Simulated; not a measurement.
# GaH7SSi2: trial inputs and their diagnosis

Aim: try 3 inputs for GaH7SSi2 as typed, read how each ends, and find what has to change.

Method: the settings change from run to run; program: unnamed code, Gaussian basis.

### Step 1. The relaxed structure

The structure was relaxed beforehand with PBE0-D4 in a triple-zeta def2 set.

11 atoms, charge 0, spin multiplicity 1.

Atoms are counted from 1 here; the program's logs count them from 0.

Bond lengths: Si1–S2 2.138 Å, Si1–H5 1.485 Å, Si1–H6 1.485 Å, Si1–H7 1.485 Å, S2–Ga3 2.211 Å, Ga3–Si4 2.403 Å, Ga3–H8 1.570 Å, Si4–H9 1.489 Å, Si4–H10 1.489 Å, Si4–H11 1.486 Å. Angles: S2–Si1–H5 107.1°, S2–Si1–H6 111.2°, S2–Si1–H7 111.2°, H5–Si1–H6 109.3°, H5–Si1–H7 109.3°, H6–Si1–H7 108.8°, Si1–S2–Ga3 99.0°, S2–Ga3–Si4 116.2°, S2–Ga3–H8 115.5°, Si4–Ga3–H8 128.3°, Ga3–Si4–H9 109.9°, Ga3–Si4–H10 109.9°, Ga3–Si4–H11 111.4°, H9–Si4–H10 107.9°, H9–Si4–H11 108.8°, H10–Si4–H11 108.8°.

### Step 2. Input 1

The input, in.yaml:

```yaml
crystal:
  periodic: [false, false, false]
  atoms:
    - {symbol: Si, position_ang: [0.274349, 2.442385, -1.242150]}
    - {symbol: S, position_ang: [-1.095362, 1.088969, -0.313400]}
    - {symbol: Ga, position_ang: [0.315442, -0.537142, 0.189913]}
    - {symbol: Si, position_ang: [-0.620176, -2.443081, 1.315701]}
    - {symbol: H, position_ang: [-0.504513, 3.635481, -1.658954]}
    - {symbol: H, position_ang: [1.340733, 2.859430, -0.296394]}
    - {symbol: H, position_ang: [0.908216, 1.828963, -2.436834]}
    - {symbol: H, position_ang: [1.806509, -0.292819, -0.236208]}
    - {symbol: H, position_ang: [0.048724, -2.631585, 2.632770]}
    - {symbol: H, position_ang: [-0.393746, -3.672603, 0.506758]}
    - {symbol: H, position_ang: [-2.080176, -2.278007, 1.538797]}
basis:
  gaussian: {orbitals: cc-pVTZ}
magnetization: {spin_polarized: true, initial_magnetization: 1}
hamiltonian: {xc: {name: r2SCAN0}, dispersion: d3bjatm}
```

Command:

```bash
> dft run in.yaml --threads 4 --pin off --events-out ev --progress --plain --max-ram 10444MiB
```

What it wrote:

```text
Error: a molecule whose nuclei and cores have a total charge of 82 cannot have a net charge of 0 together with 1 unpaired electrons
```

Wall time 0.05 s (4 threads of Arm Neoverse V2, shared host).

**Diagnosis.** Refused before any calculation. The number of unpaired electrons doesn't fit the electron count. Fix: make charge and initial_magnetization agree: an even electron count takes an even number of unpaired electrons.

### Step 3. Input 2

The input, in.yaml:

```yaml
crystal:
  periodic: [false, false, false]
  atoms:
    - {symbol: Si, position_ang: [0.164609, 1.709669, -0.745290]}
    - {symbol: S, position_ang: [-0.766753, 0.762278, -0.219380]}
    - {symbol: Ga, position_ang: [0.220810, -0.322285, 0.113948]}
    - {symbol: Si, position_ang: [-0.434123, -1.465849, 0.789420]}
    - {symbol: H, position_ang: [-0.353159, 2.544837, -0.995373]}
    - {symbol: H, position_ang: [0.804440, 2.001601, -0.177837]}
    - {symbol: H, position_ang: [0.635751, 1.280274, -1.462100]}
    - {symbol: H, position_ang: [1.083905, -0.175692, -0.165345]}
    - {symbol: H, position_ang: [0.034106, -1.842109, 1.842939]}
    - {symbol: H, position_ang: [-0.275622, -2.570822, 0.304055]}
    - {symbol: H, position_ang: [-1.456123, -1.366804, 1.077158]}
basis:
  gaussian: {orbitals: cc-pVTZ-DK}
hamiltonian: {xc: {name: revPBE0}, dispersion: d3bjatm}
output: {forces: true}
```

The command is unchanged.

What it wrote, cut to the lines that bear on the results:

```text
Functional definition: revPBE0
  name "revPBE0"
  cite "Zhang & Yang, Phys. Rev. Lett. 80, 890 (1998) doi:10.1103/PhysRevLett.80.890"
  cite "Adamo & Barone, J. Chem. Phys. 110, 6158 (1999) doi:10.1063/1.478522"
  cite "Perdew, Burke & Ernzerhof, Phys. Rev. Lett. 77, 3865 (1996) doi:10.1103/PhysRevLett.77.3865"
[...]
1690 factors; their error is unknown
[...]
mean field -79583.96977104 eV, -2924.6569451337 hartree, gradient 1.9e-5 eV, S^2 0.000000; 0 other end points of the search recorded, 0 dependent functions left out
[...]
reference -79583.96981111 eV, -2924.6569466060 hartree; 41, 41 occupied and 202, 202 virtual orbitals, 1690 factors
Total energy: -79584.79335211 eV, -2924.6872111797 hartree
Relativity: scalar
Atom 0 at     0.164609     1.709669    -0.745290 Å, force     3.591289    21.500901   -18.777231 eV/Å
Atom 1 at    -0.766753     0.762278    -0.219380 Å, force   -72.166492    -4.669640    11.705112 eV/Å
Atom 2 at     0.220810    -0.322285     0.113948 Å, force    10.074929    -5.530977     2.717591 eV/Å
Atom 3 at    -0.434123    -1.465849     0.789420 Å, force    -7.670943   -32.775757    15.275446 eV/Å
Atom 4 at    -0.353159     2.544837    -0.995373 Å, force   -12.979573    23.317045    -7.755190 eV/Å
Atom 5 at     0.804440     2.001601    -0.177837 Å, force    32.156344    14.933263    28.551118 eV/Å
Atom 6 at     0.635751     1.280274    -1.462100 Å, force    17.354597   -14.157833   -27.241834 eV/Å
Atom 7 at     1.083905    -0.175692    -0.165345 Å, force    44.954837     7.322444   -14.358814 eV/Å
Atom 8 at     0.034106    -1.842109     1.842939 Å, force     4.006348    -2.951206     8.685391 eV/Å
Atom 9 at    -0.275622    -2.570822     0.304055 Å, force     0.946624    -8.680830    -4.063457 eV/Å
Atom 10 at    -1.456123    -1.366804     1.077158 Å, force   -20.267961     1.692590     5.261868 eV/Å
Dipole moment:     0.061377     0.063676    -0.082770 e Å
```

Wall time 6 s (4 threads of Arm Neoverse V2, shared host); peak memory 0.96 GiB.

Diagnosis: The run converged, but a converged run isn't a right one. The geometry is squeezed well below its size. The shortest distance is 0.90 Å (Si1–H6), against 1.48 Å in the relaxed molecule. Its energy is no property of the relaxed molecule. To mend it, use the relaxed coordinates.

### Step 4. Input 3

The input, in.yaml:

```yaml
crystal:
  periodic: [false, false, false]
  atoms:
    - {symbol: Si, position_ang: [0.192044, 1.465431, -0.745290]}
    - {symbol: S, position_ang: [-0.657217, 0.653381, -0.219380]}
    - {symbol: Ga, position_ang: [0.220810, -0.375999, 0.132939]}
    - {symbol: Si, position_ang: [-0.372106, -1.465849, 0.789420]}
    - {symbol: H, position_ang: [-0.302708, 2.181289, -1.161268]}
    - {symbol: H, position_ang: [0.938513, 1.715658, -0.207476]}
    - {symbol: H, position_ang: [0.635751, 1.097378, -1.705784]}
    - {symbol: H, position_ang: [1.083905, -0.204973, -0.165345]}
    - {symbol: H, position_ang: [0.034106, -1.578951, 1.579662]}
    - {symbol: H, position_ang: [-0.275622, -2.203562, 0.354731]}
    - {symbol: H, position_ang: [-1.456123, -1.366804, 1.077158]}
basis:
  gaussian: {orbitals: cc-pVDZ}
hamiltonian: {xc: {name: r2SCAN0}, dispersion: d3bjatm}
accuracy: high
output: {forces: true}
```

The command is unchanged.

What it wrote, cut to the lines that bear on the results:

```text
Functional definition: r2SCAN0
  name "r2SCAN0"
  cite "Bursch, Neugebauer, Ehlert & Grimme, J. Chem. Phys. 156, 134105 (2022) doi:10.1063/5.0086040"
  cite "Furness, Kaplan, Ning, Perdew & Sun, J. Phys. Chem. Lett. 11, 8208 (2020) doi:10.1021/acs.jpclett.0c02405"
  cite "Furness, Kaplan, Ning, Perdew & Sun, J. Phys. Chem. Lett. 11, 9248 (2020) doi:10.1021/acs.jpclett.0c03077"
  parent r2scan
[...]
2745 factors; integrals over basis functions are off by at most 4.4e-9 eV
[...]
mean field -78967.47350479 eV, -2902.0011252250 hartree, gradient 4.3e-8 eV, S^2 0.000000; 0 other end points of the search recorded, 0 dependent functions left out
[...]
reference -78967.47350549 eV, -2902.0011252508 hartree; 41, 41 occupied and 75, 75 virtual orbitals, 2745 factors
Total energy: -78967.59983585 eV, -2902.0057678057 hartree
[...]
Atom 1 at    -0.657217     0.653381    -0.219380 Å, force  -120.283784    -9.015215    24.561357 eV/Å
Atom 2 at     0.220810    -0.375999     0.132939 Å, force    33.418334   -16.347801     3.863760 eV/Å
Atom 3 at    -0.372106    -1.465849     0.789420 Å, force   -41.688168    -4.848993    16.316695 eV/Å
Atom 4 at    -0.302708     2.181289    -1.161268 Å, force   -16.140079    28.141179   -14.940898 eV/Å
Atom 5 at     0.938513     1.715658    -0.207476 Å, force    28.660198    11.284568    20.197821 eV/Å
Atom 6 at     0.635751     1.097378    -1.705784 Å, force     7.016384    -5.217827   -14.111034 eV/Å
Atom 7 at     1.083905    -0.204973    -0.165345 Å, force    44.589704     7.830374   -14.538554 eV/Å
Atom 8 at     0.034106    -1.578951     1.579662 Å, force    21.769612    -6.930770    42.368542 eV/Å
Atom 9 at    -0.275622    -2.203562     0.354731 Å, force     6.104370   -48.725614   -27.432684 eV/Å
Atom 10 at    -1.456123    -1.366804     1.077158 Å, force   -15.049548     1.292170     3.740961 eV/Å
Dipole moment:     0.015956    -0.060063     0.121374 e Å
```

It took 14 s on 4 threads of Arm Neoverse V2, shared host; peak memory 0.72 GiB.

Diagnosis: It ended without an error, which proves nothing about the input. The geometry is squeezed well below its size. The shortest distance is 0.86 Å (Si4–H10), against 1.48 Å in the relaxed molecule. Its energy is no property of the relaxed molecule. Cure: use the relaxed coordinates.

### Step 5. How the tries ended

| input | level | ended | cause | time |
| --- | --- | --- | --- | --- |
| 1 | r2SCAN0/cc-pVTZ | refused | the number of unpaired electrons doesn't fit the electron count | 0.05 s |
| 2 | revPBE0/cc-pVTZ-DK | converged | the geometry is squeezed well below its size | 6 s |
| 3 | r2SCAN0/cc-pVDZ | converged | the geometry is squeezed well below its size | 14 s |

In words: 1 refused, 2 converged. A refusal costs next to no computing time. The dangerous case is the input that converges on a wrong geometry, charge, spin, basis or grid: often only a look at the input shows it.
